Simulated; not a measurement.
Program: an electronic-structure code.

input.yaml

```yaml
crystal:
  lattice:
    - [6.644726, 0.0, 0.0]
    - [-3.322363, 5.754502, 0.0]
    - [0.0, 0.0, 10.582119]
  atoms:
    - { symbol: Ba, position: [0.3333333, 0.6666667, 0.4438448] }
    - { symbol: Ba, position: [0.6666667, 0.3333333, 0.9438448] }
    - { symbol: Ba, position: [0.6666667, 0.3333333, 0.5561552] }
    - { symbol: Ba, position: [0.3333333, 0.6666667, 0.0561552] }
    - { symbol: Mg, position: [0.1610737, 0.3221473, 0.75] }
    - { symbol: Mg, position: [0.8389263, 0.1610737, 0.25] }
    - { symbol: Mg, position: [0.3221473, 0.1610737, 0.25] }
    - { symbol: Mg, position: [0.6778527, 0.8389263, 0.75] }
    - { symbol: Mg, position: [0.0, 0.0, 0.0] }
    - { symbol: Mg, position: [0.0, 0.0, 0.5] }
    - { symbol: Mg, position: [0.8389263, 0.6778527, 0.25] }
    - { symbol: Mg, position: [0.1610737, 0.8389263, 0.75] }
basis:
  ecutwfc: 420.0
kpoints:
  mp_grid: { grid: [2, 2, 1] }
hamiltonian:
  xc: pbe
scf:
  occupations: { method: fermi_dirac, width: 0.17 }
  lower_state_search: "off"
  max_iter: 69
md:
  timestep: 3.0
  n_steps: 25
  ensemble: nvt_langevin
  temperature: 300.0
  initial_velocities: maxwell_boltzmann
  seed: 868268
  friction: 0.02
  temperature_schedule: [{ n_steps: 500, end_temperature: 100.0 }]
```

Run as:

```bash
$ dft run input.yaml --threads 1 --pin off --max-ram 3072MiB --backend cpu --events-out ev --progress --plain --runs-dir out
```

Task: What happens when this is run?

Result: The input was rejected before any iteration.

```
Error: invalid value for `md.temperature_schedule`: takes 500 steps (the sum of its n_steps), more than the run's md.n_steps: 25 — raise that, or shorten the schedule
```

Timing: the PBE dynamics run behind this (12 atoms in its input) lasted 0.06 s of wall time on one thread of Arm Neoverse V1, with a peak memory of 0.086 GiB. The host was shared, so the time is rough. The program was a development build.
